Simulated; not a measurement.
# MoPd: the effect of functional

Crystal: MoPd.

```
Pd Mo
1.0
     2.73686    0.00000    0.00000
    -1.36843    2.37019    0.00000
     0.00000    0.00000    4.47315
Pd Mo
1 1
Direct
  0.33333 0.66667 0.00000
  0.66667 0.33333 0.50000
```

The cell comes from a database or a generator and needn't be the stable form of this composition.

The cell isn't the ideal one: volume scaled by 0.94.

Alike in all runs:

```yaml
Program: an electronic-structure code
Task: single point
Potentials_or_basis: built-in PAW
k_mesh: 11 × 11 × 6
Occupations: fermi-dirac, width 0.05 eV
Spin: no spin polarisation
```

Question: One run gave: pressure 4.1 GPa. Which functional did it use?
A. LDA
B. PBEsol
C. r2SCAN

Answer: B.

```csv
functional,cutoff,pressure (GPa)
LDA,420 eV (not typed: the program's choice for these potentials),-1.4
PBEsol,420 eV (not typed: the program's choice for these potentials),4.1
r2SCAN,500 eV (not typed: the program's choice for these potentials),9.0
```

Caveats: the PAW data sets come from PBE, with cores solved anew for the run's functional, which leaves a small shift of forces and pressure.

Wall-clock times with 2 atoms in the input: PBEsol single point, 2.4 s; LDA single point, 3.3 s; r2SCAN single point, 6 s. They ran on one thread of Intel Xeon at 2.3 GHz. The times give a sense of scale, and aren't a controlled comparison. The hosts were shared, and the program was a development build.
